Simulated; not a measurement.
# AlN: levels of theory

Aim: for AlN, compare levels of theory; the runs are single point and GW levels.

Computed with the unnamed code (DFT PBE0, scalar-relativistic, plane waves, PAW, and further levels as typed in the inputs, unless a step's input says otherwise).

**Measured values to compare with.**

From “Self-assembly of well-separated AlN nanowires directly on sputtered metallic TiN films”, 2019, arxiv:1910.07391, for a bulk crystal of AlN at 10 K: band gap 6.034 eV (an exciton energy, a little under the gap).

From “Structural and optical properties of self-assembled AlN nanowires grown on SiO2/Si substrates by molecular beam epitaxy”, 2024, arxiv:2402.00216, for a bulk crystal of AlN at 0 K: band gap 6.0343 eV (an exciton energy, a little under the gap).

The runs below are set against these values where they give the same quantity.

**1. The system as given**

The structure is hexagonal, space group P6_3mc (No. 186). Conventional cell: a = 3.114 Å, b = 3.114 Å, c = 4.983 Å, α = 90.00°, β = 90.00°, γ = 120.00°. Al (site symmetry 3m) has 4 N at 1.89 to 1.90 Å as nearest neighbours. N (site symmetry 3m) is surrounded by 4 Al at 1.89 to 1.90 Å.

Structure file:

```xyz
4
Lattice="3.1138 0.0000 0.0000 -1.5569 2.6966 0.0000 0.0000 0.0000 4.9833" Properties=species:S:1:pos:R:3 pbc="T T T"
Al    0.0000    1.7977    4.9832
Al    1.5569    0.8989    2.4916
N     0.0000    1.7977    1.9037
N     1.5569    0.8989    4.3954
```

**2. Single point: AlN, no spin**

The input, input.yaml:

```yaml
crystal:
  lattice:
    - [3.113754, 0.0, 0.0]
    - [-1.556877, 2.69659, 0.0]
    - [0.0, 0.0, 4.983298]
  atoms:
    - { symbol: Al, position: [0.333333, 0.666667, 0.999983] }
    - { symbol: Al, position: [0.666667, 0.333333, 0.499983] }
    - { symbol: "N", position: [0.333333, 0.666667, 0.382017] }
    - { symbol: "N", position: [0.666667, 0.333333, 0.882017] }
scf:
  occupations: { method: fixed }
  n_extra_bands: 4
output:
  write_density: true
  write_potential: true
  elf: true
  volumetric_format: npy
kpoints:
  mp_grid: { grid: [4, 4, 3] }
hamiltonian:
  xc: pbe0
```

Command:

```bash
dft run input.yaml --threads 4 --pin off --max-ram 11264MiB --backend cpu --events-out ev --progress --plain --runs-dir out
```

The program printed:

```text
Warning: the atoms were moved onto the symmetric positions of the space group found under crystal.symmetry.tolerance 1.0e-5 (fractional; no operation is sought that the atoms, as they stand in a round, miss by more than twice it, and no atom is moved by as much as it), and the run uses the moved positions. Before a round's move an operation carried an atom to 3.11e-6 Å from where it should land, the largest such distance. Atom 0 (counting from 0) moved farthest, by 1.80e-6 Å; the longest move in fractions of the cell, of whichever atom, is 0.04 of the tolerance, in 1 round. To run the atoms as typed, lower crystal.symmetry.tolerance until the operations that they miss are no longer found, or set crystal.symmetry.detect: false (a key that needs symmetry detection or time reversal refuses this as the deck is read). The positions used, in the order of the run's atom list: position: [0.3333333333333333, 0.6666666666666666, 0.999983]; position: [0.6666666666666666, 0.3333333333333333, 0.499983]; position: [0.3333333333333333, 0.6666666666666666, 0.382017]; position: [0.6666666666666666, 0.3333333333333333, 0.882017]; The lattice was moved too: crystal.lattice keeps the space group found at crystal.symmetry.tolerance 1.0e-5 only nearly: the operation that it misses by the most changes a squared length by the fraction 4.18e-8. The run uses the lattice that is a stretch of the typed one, with no rotation, onto the one that keeps every operation to a double's rounding (on a very oblique basis the stretch itself rounds by more); the deck's lattice vector that moved farthest moved by 3.76e-8 Å. To run the lattice as typed, set crystal.symmetry.tolerance under 4.18e-8, the least fraction by which an operation that the lattice misses changes a squared length (the same key also sets how far an atom may lie from its image, so lowering it can lose operations that the atoms keep only within it), or set crystal.symmetry.detect: false, as for the atoms. crystal.lattice made exact, in Å and degrees: [[3.1137539623940533, 0.0, 0.0], [-1.5568769811970267, 2.6965900325677055, 0.0], [0.0, 0.0, 4.983298]]. Pasted over the deck's crystal.lattice, beside positions in fractional coordinates, it runs the same cell (given as lengths and angles, that cell in the form's own orientation, a rigid turn of the misfit's size from the one run here, for which a checkpoint.post_process_only pass over this run's state can be refused: where this run relaxes nothing, give such a pass this deck's own crystal.lattice, as typed; behind a relaxation, as crystal.lattice, the state's own cell, identity.cell in its checkpoint.json), and a matrix so pasted ends this notice, except on a very skew basis of the lattice, where the rounding of the pasted numbers themselves can read as a misfit: the cell is then moved again, and that move is told again. The lattice as run is in this notice's lattice.as_run_ang field (Run.prep()["deck_notices"] in Python, the deck_notice line of an events file, deck_notices of dft run --dry-run=json, or deck_notices in record.json in the deck's checkpoint.write directory).
Warning: RAYON_NUM_THREADS=4 ignored (pool sized by the plan → 4); use --threads N
scf.n_extra_bands = 4 over 8 filled bands (N_el = 16.0): the run solves 12 bands
Engine: dft, x86_64-unknown-linux-gnu
Pseudopotentials: kind: paw
Pseudopotential: Al, paw, valence charge 3, recommended cutoff 420 eV (normal), Al.paw
Pseudopotential: N, paw, valence charge 5, recommended cutoff 420 eV (normal), N.paw
Functional definition: PBE0
  parameter a = 0.25
  parameter kappa = 0.804
  parameter beta = 0.06672455060314922
  exchange = (1 - a)*pbe_x(kappa = kappa, mu = beta*pi^2/3) + a*exact_x
  correlation = pbe_c(beta = beta)
davidson cushion auto → on  (no smearing: the cushion is to keep the highest requested band from converging to the state above it; pin scf.eigensolver.cushion to override)
Crystal: 4 atoms, lattice volume = 41.842 Å³
Basis set: ecut = 420 eV, 809 PW (Γ)
Bands: 12, of which v1, the nominal top of the filled ones, is band 8 counted from 1 (7 counted from 0)
Symmetry: 12 space group operations
Space group: P63mc (ITA 186), of the structure as read, at distance tolerance 3.5e-5 Å
k-points: 8 of 48 (time reversal used)
Non-local potential: Al, projectors of the file, l = 0: 2, l = 1: 2, l = 2: 1
Non-local potential: N, projectors of the file, l = 0: 2, l = 1: 2, l = 2: 1
PAW form: soft (Blöchl's): semilocal exchange-correlation on the pseudo side does not see the compensation charge
PAW frozen core: Al, regenerated for the run's functional, and the local potential with it (the file was generated under x = pbe(κ = 0.804, μ = 0.2195149727645171), c = pbe(β = 0.06672455060314922))
PAW frozen core: N, regenerated for the run's functional, and the local potential with it (the file was generated under x = pbe(κ = 0.804, μ = 0.2195149727645171), c = pbe(β = 0.06672455060314922))
PAW one-centre angular grid: Al, 110 points (default); XC on 64 Gauss nodes
PAW one-centre angular grid: N, 110 points (default); XC on 64 Gauss nodes
Initial density: superposition of atomic densities (neutral atoms: chi_scale 0, normalization atom), corrected by the library's trained network
Initial wavefunctions: pseudopotential atomic-orbital guess
Functional: x = pbe(κ = 0.804, μ = 0.2195149727645171), c = pbe(β = 0.06672455060314922), warm-up for x = 0.75 pbe(κ = 0.804, μ = 0.2195149727645171) + 0.25 exact, c = pbe(β = 0.06672455060314922)
SCF iter   1: F=—  HF=-1848.458405 eV  |F-HF|=—  |Δ(HF+E_count)|=         —  Δρ=1.17e-3  dr2=4.06e-4  ethr=1.77e-3  ⟨swp⟩=2.0  Hψ=761  notcnv=0
preconditioner: auto → none  [insulator: Δε(μ)=4.172 eV  Ē_g=13.131 eV  n_scr=2 (ndim 8)  ℏωp=23.0 eV  f_vac=0.000]
SCF iter   2: F=-1848.458601 eV  HF=-1848.458587 eV  |F-HF|=1.38e-5  |Δ(HF+E_count)|=   1.82e-4  Δρ=6.50e-4  dr2=9.88e-5  ethr=2.53e-6  ⟨swp⟩=4.5  Hψ=349  notcnv=0  defer=1
SCF 1 stopped early in 2 iterations: F = -1848.458601 eV  dr2 = 9.88e-5
Initial density: handed on by an earlier stage of this run
Initial wavefunctions: those handed on with the density
Functional: x = 0.75 pbe(κ = 0.804, μ = 0.2195149727645171) + 0.25 exact, c = pbe(β = 0.06672455060314922)
Frozen-core exchange: fock
SCF iter   1: F=—  HF=-1849.860164 eV  |F-HF|=—  |Δ(HF+E_count)|=         —  Δρ=6.29e-3  dr2=7.53e-3  ethr=6.18e-6  ⟨swp⟩=7.4  Hψ=520  notcnv=0
preconditioner: auto → none  [insulator: Δε(μ)=6.215 eV  Ē_g=15.912 eV  n_scr=2 (ndim 8)  ℏωp=23.0 eV  f_vac=0.000]
SCF iter   2: F=—  HF=-1849.857442 eV  |F-HF|=—  |Δ(HF+E_count)|=   2.72e-3  Δρ=2.82e-3  dr2=2.13e-3  ethr=6.18e-6  ⟨swp⟩=3.0  Hψ=281  notcnv=0
iter 3 solved again at ethr=4.81e-8 eV; its pass at ethr=6.18e-6 eV (dr2=7.70e-6 eV) is discarded
SCF iter   3: F=—  HF=-1849.856777 eV  |F-HF|=—  |Δ(HF+E_count)|=   6.65e-4  Δρ=1.59e-4  dr2=8.36e-4  ethr=4.81e-8  ⟨swp⟩=5.0  Hψ=610  notcnv=0
SCF iter   4: F=—  HF=-1849.863462 eV  |F-HF|=—  |Δ(HF+E_count)|=   6.68e-3  Δρ=6.12e-4  dr2=1.76e-4  ethr=4.81e-8  ⟨swp⟩=5.6  Hψ=480  notcnv=0  defer=2
SCF iter   5: F=—  HF=-1849.863420 eV  |F-HF|=—  |Δ(HF+E_count)|=   4.17e-5  Δρ=7.60e-5  dr2=1.97e-5  ethr=4.81e-8  ⟨swp⟩=4.0  Hψ=360  notcnv=0
SCF iter   6: F=—  HF=-1849.863545 eV  |F-HF|=—  |Δ(HF+E_count)|=   1.25e-4  Δρ=1.17e-4  dr2=7.96e-6  ethr=7.27e-9  ⟨swp⟩=4.9  Hψ=419  notcnv=0  defer=1
SCF iter   7: F=-1849.863543 eV  HF=-1849.863543 eV  |F-HF|=1.14e-10  |Δ(HF+E_count)|=   2.10e-6  Δρ=4.49e-6  dr2=6.24e-7  ethr=7.27e-9  ⟨swp⟩=3.4  Hψ=323  notcnv=0
SCF 2 stopped early in 7 iterations: F = -1849.863543 eV  dr2 = 6.24e-7
hybrid outer 1: dexx = +7.766e-3 eV, tail = 8.53e-6 eV
Frozen-core exchange: fock
SCF iter   1: F=—  HF=-1849.863552 eV  |F-HF|=—  |Δ(HF+E_count)|=         —  Δρ=2.52e-5  dr2=1.34e-7  ethr=2.66e-7  ⟨swp⟩=3.0  Hψ=250  notcnv=0
preconditioner: auto → none  [insulator: Δε(μ)=6.275 eV  Ē_g=15.925 eV  n_scr=2 (ndim 8)  ℏωp=23.0 eV  f_vac=0.000]
iter 2 solved again at ethr=7.36e-11 eV; its pass at ethr=7.47e-10 eV (dr2=1.18e-8 eV) is discarded
SCF iter   2: F=-1849.863552 eV  HF=-1849.863552 eV  |F-HF|=1.28e-8  |Δ(HF+E_count)|=   2.82e-8  Δρ=8.97e-6  dr2=2.37e-8  ethr=7.36e-11  ⟨swp⟩=2.1  Hψ=570  notcnv=0
SCF 3 converged in 2 iterations: F = -1849.863552 eV  dr2 = 2.37e-8
hybrid outer 2: dexx = +9.264e-8 eV, tail = 5.77e-8 eV, Δε = 1.04e-3 eV (about 9.68e-5 eV left of the loop's levels)
hybrid SCF converged: 2 outer / 9 inner (+2 warm-up), last move |dexx| = 9.26e-8 eV, tail = 5.77e-8 eV
Stability not checked: this state was not tested for a lower state beside it, because the functional holds exact exchange (a hybrid, or Hartree-Fock), whose exchange loop this test does not read (fock_operator; see scf.lower_state_search)
Free energy (F): -1849.863552 eV
Frozen-core exchange: fock
Harris-Foulkes:  -1849.863552 eV  (|F-HF|=1.28e-8)
Internal energy: -1849.863552 eV  (E = F + TS)
E sigma→0 (E₀):  -1849.863552 eV
Fermi energy:    5.854079 eV
--- Per-component energies (eV) ---
  E_band       = 1.275125
  E_kinetic    = 320.113482
  E_local      = -448.064805  (includes V_loc(G=0)·N_el)
  E_nonlocal   = 108.396066
  E_hartree    = 156.577820
  E_xc         = -157.961628
  E_vxc        = -167.747026  (∫ρ·V_xc dr)
  E_exx        = -42.489242  (= α·E_x^exact, valence–valence)
  E_paw        = -1194.820964  (= ΣΔE_a)
  E_vpaw       = -39.599862  (= ΣTr[D̂ρ^β])
  E_aug_tail   = 0.000193  (compensation charges beyond the density's cutoff)
  E_ewald      = -591.483441
  E_core_change = -0.131034  (= ΣΔE_core)
  E_smearing   = -0.000000  (= −TS)
  E_closure    = -0.000000  (closes the sum)
  Σ components = -1849.863552   (vs F -1849.863552, Δ=0.00e0)
--- Band table (eV; the first three rows and the last of 8) ---
  k-point 0: bands = ["-10.8436", "-8.5700", "-0.6606", "4.8744", "4.8744", "5.5939", "5.5939", "5.8541", "12.1292", "14.7286"]
  k-point 1: bands = ["-10.4017", "-9.3069", "0.7986", "3.8266", "5.0455", "5.0455", "5.4046", "5.4046", "13.6638", "14.8761"]
  k-point 2: bands = ["-10.0473", "-8.1795", "0.3371", "2.1011", "3.1873", "4.1084", "5.3738", "5.3747", "14.2179", "15.6677"]
  k-point 7: bands = ["-8.6276", "-8.1645", "0.5060", "0.6733", "2.3436", "3.0918", "3.9996", "5.0146", "14.3623", "15.0427"]
  guard bands above this table: 2 of the run's 12 bands. The solve was not asked for them (output.publish_guard_bands: true or output.eigenvalues: true publishes all)
```

Run time: 3.6 s. Hardware: 4 threads of Intel Xeon Platinum 8259CL at 2.50GHz (Skylake/Cascade Lake), shared host; peak memory 0.55 GiB.

Density in a lattice plane of the grid's cell (edges 3.11 and 4.98 Å, at 0.333 of the third edge), which holds Al and N.

Ten even steps from '0' (0.06 e/Å³) to '9' (3.55 e/Å³):
```
00000124788631
10000125999842
00000125899742
00000013677521
00000012343210
00000001111100
00000000000000
00000000000000
00000000000000
00000000000000
01111000000000
11111100000000
01111000000000
00000000000000
00000000000000
00000000000000
00000000000000
00000000000000
00000001111110
00000012344321
```
Columns run along the first of these edges and rows up along the second, over one cell in 14 and 20 even steps from the bottom left corner. Atoms in the plane (fractional): Al at (0.67, 0.50), N at (0.67, 0.88).

ELF in the same plane.

Values, 12 rows by 8 columns:
```
0.75 0.20 0.37 0.82 0.81 0.25 0.47 0.84
0.65 0.17 0.29 0.75 0.78 0.37 0.54 0.81
0.41 0.09 0.14 0.56 0.81 0.86 0.86 0.76
0.16 0.07 0.09 0.24 0.61 0.78 0.76 0.48
0.25 0.33 0.31 0.20 0.07 0.05 0.05 0.09
0.65 0.68 0.68 0.56 0.06 0.04 0.03 0.17
0.74 0.74 0.75 0.69 0.23 0.02 0.01 0.43
0.64 0.68 0.68 0.59 0.30 0.06 0.09 0.42
0.41 0.56 0.53 0.34 0.14 0.07 0.08 0.18
0.15 0.27 0.24 0.14 0.10 0.12 0.11 0.10
0.23 0.09 0.12 0.32 0.52 0.59 0.58 0.47
0.67 0.14 0.27 0.76 0.83 0.78 0.80 0.82
```
Columns run along the first of these edges and rows up along the second, over one cell in 8 and 12 even steps from the bottom left corner. Atoms in the plane (fractional): Al at (0.67, 0.50), N at (0.67, 0.88).

Both are smooth fields of the valence electrons: close to the nuclei they are not physical.

The highest ELF values outside the cores: 0.89 on the N–Al line, 0.8 Å from N.

**3. Single point: HSE06**

It takes the final geometry of step 2.

The input, input.yaml:

```yaml
crystal:
  lattice:
    - [3.1137539624, 0.0, 0.0]
    - [-1.5568769812, 2.6965900326, 0.0]
    - [0.0, 0.0, 4.983298]
  atoms:
    - { symbol: Al, position: [0.3333333333, 0.6666666667, 0.999983] }
    - { symbol: Al, position: [0.6666666667, 0.3333333333, 0.499983] }
    - { symbol: "N", position: [0.3333333333, 0.6666666667, 0.382017] }
    - { symbol: "N", position: [0.6666666667, 0.3333333333, 0.882017] }
scf:
  occupations: { method: fixed }
  n_extra_bands: 4
output: {}
kpoints:
  mp_grid: { grid: [4, 4, 3] }
hamiltonian:
  xc: hse06
```

Command:

```bash
dft run input.yaml --threads 4 --pin off --max-ram 11264MiB --backend cpu --events-out ev --progress --plain --runs-dir out
```

The program printed:

```text
Warning: RAYON_NUM_THREADS=4 ignored (pool sized by the plan → 4); use --threads N
scf.n_extra_bands = 4 over 8 filled bands (N_el = 16.0): the run solves 12 bands
[... 4 set-up lines as earlier in the session ...]
Functional definition: HSE06
[... 1 set-up line as earlier in the session ...]
  parameter omega = 0.11/bohr
  exchange = pbe_x - a*pbe_x_sr(omega) + a*exact_x_sr(omega)
  correlation = pbe_c
davidson cushion auto → on  (no smearing: the cushion is to keep the highest requested band from converging to the state above it; pin scf.eigensolver.cushion to override)
Crystal: 4 atoms, lattice volume = 41.842 Å³
Basis set: ecut = 420 eV, 809 PW (Γ)
Bands: 12, of which v1, the nominal top of the filled ones, is band 8 counted from 1 (7 counted from 0)
[... 2 set-up lines as earlier in the session ...]
k-points: 8 of 48 (time reversal used)
[... 9 set-up lines as earlier in the session ...]
Functional: x = pbe(κ = 0.804, μ = 0.2195149727645171), c = pbe(β = 0.06672455060314922), warm-up for x = pbe(κ = 0.804, μ = 0.2195149727645171) + 0.25 (exact − pbe) at short range (hse, ω = 0.20786987370883472 Å⁻¹), c = pbe(β = 0.06672455060314922); HSE06 as pw.x's `hse` composes it (authors' and Libxc's form: `xc: wpbeh`)
SCF iter   1: F=—  HF=-1848.456797 eV  |F-HF|=—  |Δ(HF+E_count)|=         —  Δρ=1.17e-3  dr2=3.99e-4  ethr=1.77e-3  ⟨swp⟩=2.0  Hψ=761  notcnv=0
preconditioner: auto → none  [insulator: Δε(μ)=4.172 eV  Ē_g=13.130 eV  n_scr=2 (ndim 8)  ℏωp=23.0 eV  f_vac=0.000]
SCF iter   2: F=-1848.456996 eV  HF=-1848.456981 eV  |F-HF|=1.45e-5  |Δ(HF+E_count)|=   1.84e-4  Δρ=6.46e-4  dr2=9.80e-5  ethr=2.49e-6  ⟨swp⟩=4.5  Hψ=349  notcnv=0  defer=1
SCF 1 stopped early in 2 iterations: F = -1848.456996 eV  dr2 = 9.80e-5
[... 2 set-up lines as earlier in the session ...]
Functional: x = pbe(κ = 0.804, μ = 0.2195149727645171) + 0.25 (exact − pbe) at short range (hse, ω = 0.20786987370883472 Å⁻¹), c = pbe(β = 0.06672455060314922); HSE06 as pw.x's `hse` composes it (authors' and Libxc's form: `xc: wpbeh`)
Exchange kernel: α = 0.2500, screened, ω = 0.2079 Å⁻¹, Wigner–Seitz truncation, v(0) = 991.9343 eV·Å³, q-mesh 4×4×3, nearest image of the exchange supercell L = 12.46 Å, pair-density grid 15×15×24, without the augmentation charges, whose exchange is taken in its separable form by FFT convolution over the k-point mesh (sized by the pseudopotential files, 20×20×36 at the most), smooth part of the exact exchange by density-matrix convolution
Frozen-core exchange: fock
SCF iter   1: F=—  HF=-1849.393397 eV  |F-HF|=—  |Δ(HF+E_count)|=         —  Δρ=6.58e-3  dr2=8.07e-3  ethr=6.12e-6  ⟨swp⟩=7.4  Hψ=524  notcnv=0
preconditioner: auto → none  [insulator: Δε(μ)=5.485 eV  Ē_g=15.123 eV  n_scr=2 (ndim 8)  ℏωp=23.0 eV  f_vac=0.000]
SCF iter   2: F=—  HF=-1849.390428 eV  |F-HF|=—  |Δ(HF+E_count)|=   2.97e-3  Δρ=2.85e-3  dr2=2.27e-3  ethr=6.12e-6  ⟨swp⟩=3.0  Hψ=300  notcnv=0
iter 3 solved again at ethr=3.93e-7 eV; its pass at ethr=6.12e-6 eV (dr2=6.29e-5 eV) is discarded
SCF iter   3: F=—  HF=-1849.389738 eV  |F-HF|=—  |Δ(HF+E_count)|=   6.90e-4  Δρ=4.59e-4  dr2=5.20e-4  ethr=3.93e-7  ⟨swp⟩=4.0  Hψ=504  notcnv=0
eigensolver tolerance schedule calibrated: the retry pair's looser diagonalisation under-reported the residual by θ = 0.15 (0.13/decade); ethr = c·dr2/N_el runs at the constant in force after the calibration composes with the one it found (an armed cap, an earlier calibration), c = 6.1e-2
SCF iter   4: F=—  HF=-1849.394657 eV  |F-HF|=—  |Δ(HF+E_count)|=   4.92e-3  Δρ=4.95e-4  dr2=8.07e-5  ethr=2.84e-7  ⟨swp⟩=4.8  Hψ=424  notcnv=0
SCF iter   5: F=—  HF=-1849.394640 eV  |F-HF|=—  |Δ(HF+E_count)|=   1.64e-5  Δρ=5.49e-5  dr2=8.87e-6  ethr=2.84e-7  ⟨swp⟩=2.0  Hψ=224  notcnv=0
SCF iter   6: F=-1849.394700 eV  HF=-1849.394702 eV  |F-HF|=2.59e-6  |Δ(HF+E_count)|=   6.21e-5  Δρ=8.19e-5  dr2=3.87e-6  ethr=3.08e-9  ⟨swp⟩=5.2  Hψ=433  notcnv=0  defer=2
SCF 2 stopped early in 6 iterations: F = -1849.394700 eV  dr2 = 3.87e-6
hybrid outer 1: dexx = +5.586e-3 eV, tail = 1.38e-5 eV
Exchange kernel: α = 0.2500, screened, ω = 0.2079 Å⁻¹, Wigner–Seitz truncation, v(0) = 991.9343 eV·Å³, q-mesh 4×4×3, nearest image of the exchange supercell L = 12.46 Å, pair-density grid 15×15×24, without the augmentation charges, whose exchange is taken in its separable form by FFT convolution over the k-point mesh (sized by the pseudopotential files, 20×20×36 at the most), smooth part of the exact exchange by density-matrix convolution
Frozen-core exchange: fock
SCF iter   1: F=—  HF=-1849.394690 eV  |F-HF|=—  |Δ(HF+E_count)|=         —  Δρ=2.17e-5  dr2=9.20e-8  ethr=4.31e-7  ⟨swp⟩=2.4  Hψ=227  notcnv=0
preconditioner: auto → none  [insulator: Δε(μ)=5.539 eV  Ē_g=15.137 eV  n_scr=2 (ndim 8)  ℏωp=23.0 eV  f_vac=0.000]
iter 2 solved again at ethr=3.77e-11 eV; its pass at ethr=4.40e-10 eV (dr2=6.04e-9 eV) is discarded
SCF iter   2: F=-1849.394691 eV  HF=-1849.394691 eV  |F-HF|=4.27e-9  |Δ(HF+E_count)|=   9.74e-8  Δρ=6.67e-6  dr2=2.96e-8  ethr=3.77e-11  ⟨swp⟩=2.8  Hψ=635  notcnv=0  defer=7
SCF 3 converged in 2 iterations: F = -1849.394691 eV  dr2 = 2.96e-8
hybrid outer 2: dexx = +1.766e-7 eV, tail = 6.65e-8 eV, Δε = 2.22e-3 eV (about 2.11e-4 eV left of the loop's levels)
hybrid SCF converged: 2 outer / 8 inner (+2 warm-up), last move |dexx| = 1.77e-7 eV, tail = 6.65e-8 eV
Stability not checked: this state was not tested for a lower state beside it, because the functional holds exact exchange (a hybrid, or Hartree-Fock), whose exchange loop this test does not read (fock_operator; see scf.lower_state_search)
Free energy (F): -1849.394691 eV
Frozen-core exchange: fock
Harris-Foulkes:  -1849.394691 eV  (|F-HF|=4.27e-9)
Internal energy: -1849.394691 eV  (E = F + TS)
E sigma→0 (E₀):  -1849.394691 eV
Fermi energy:    6.239811 eV
--- Per-component energies (eV) ---
  E_band       = 7.817452
  E_kinetic    = 320.038720
  E_local      = -447.840062  (includes V_loc(G=0)·N_el)
  E_nonlocal   = 108.324779
  E_hartree    = 156.485410
  E_xc         = -165.210521
  E_vxc        = -173.893731  (∫ρ·V_xc dr)
  E_exx        = -35.867137  (= α·E_x^exact, valence–valence)
  E_paw        = -1193.708643  (= ΣΔE_a)
  E_vpaw       = -40.047524  (= ΣTr[D̂ρ^β])
  E_aug_tail   = 0.000193  (compensation charges beyond the density's cutoff)
  E_ewald      = -591.483441
  E_core_change = -0.133989  (= ΣΔE_core)
  E_smearing   = -0.000000  (= −TS)
  E_closure    = -0.000000  (closes the sum)
  Σ components = -1849.394691   (vs F -1849.394691, Δ=-2.27e-13)
--- Band table (eV; the first three rows and the last of 8) ---
  k-point 0: bands = ["-10.4202", "-8.1517", "-0.2334", "5.2695", "5.2695", "5.9848", "5.9848", "6.2398", "11.7785"]
  k-point 1: bands = ["-9.9790", "-8.8863", "1.2213", "4.2299", "5.4400", "5.4400", "5.7973", "5.7973", "13.2974"]
  k-point 2: bands = ["-9.6254", "-7.7623", "0.7612", "2.5141", "3.5918", "4.5061", "5.7638", "5.7656", "13.8483"]
  k-point 7: bands = ["-8.2092", "-7.7474", "0.9268", "1.0955", "2.7542", "3.4968", "4.3978", "5.4051", "13.9914"]
  guard bands above this table: 3 of the run's 12 bands. The solve was not asked for them (output.publish_guard_bands: true or output.eigenvalues: true publishes all)
```

Wall time 3.3 s (4 threads of Intel Xeon Platinum 8259CL at 2.50GHz (Skylake/Cascade Lake), shared host); peak memory 0.54 GiB.

(Continued in part 2 of 2.)
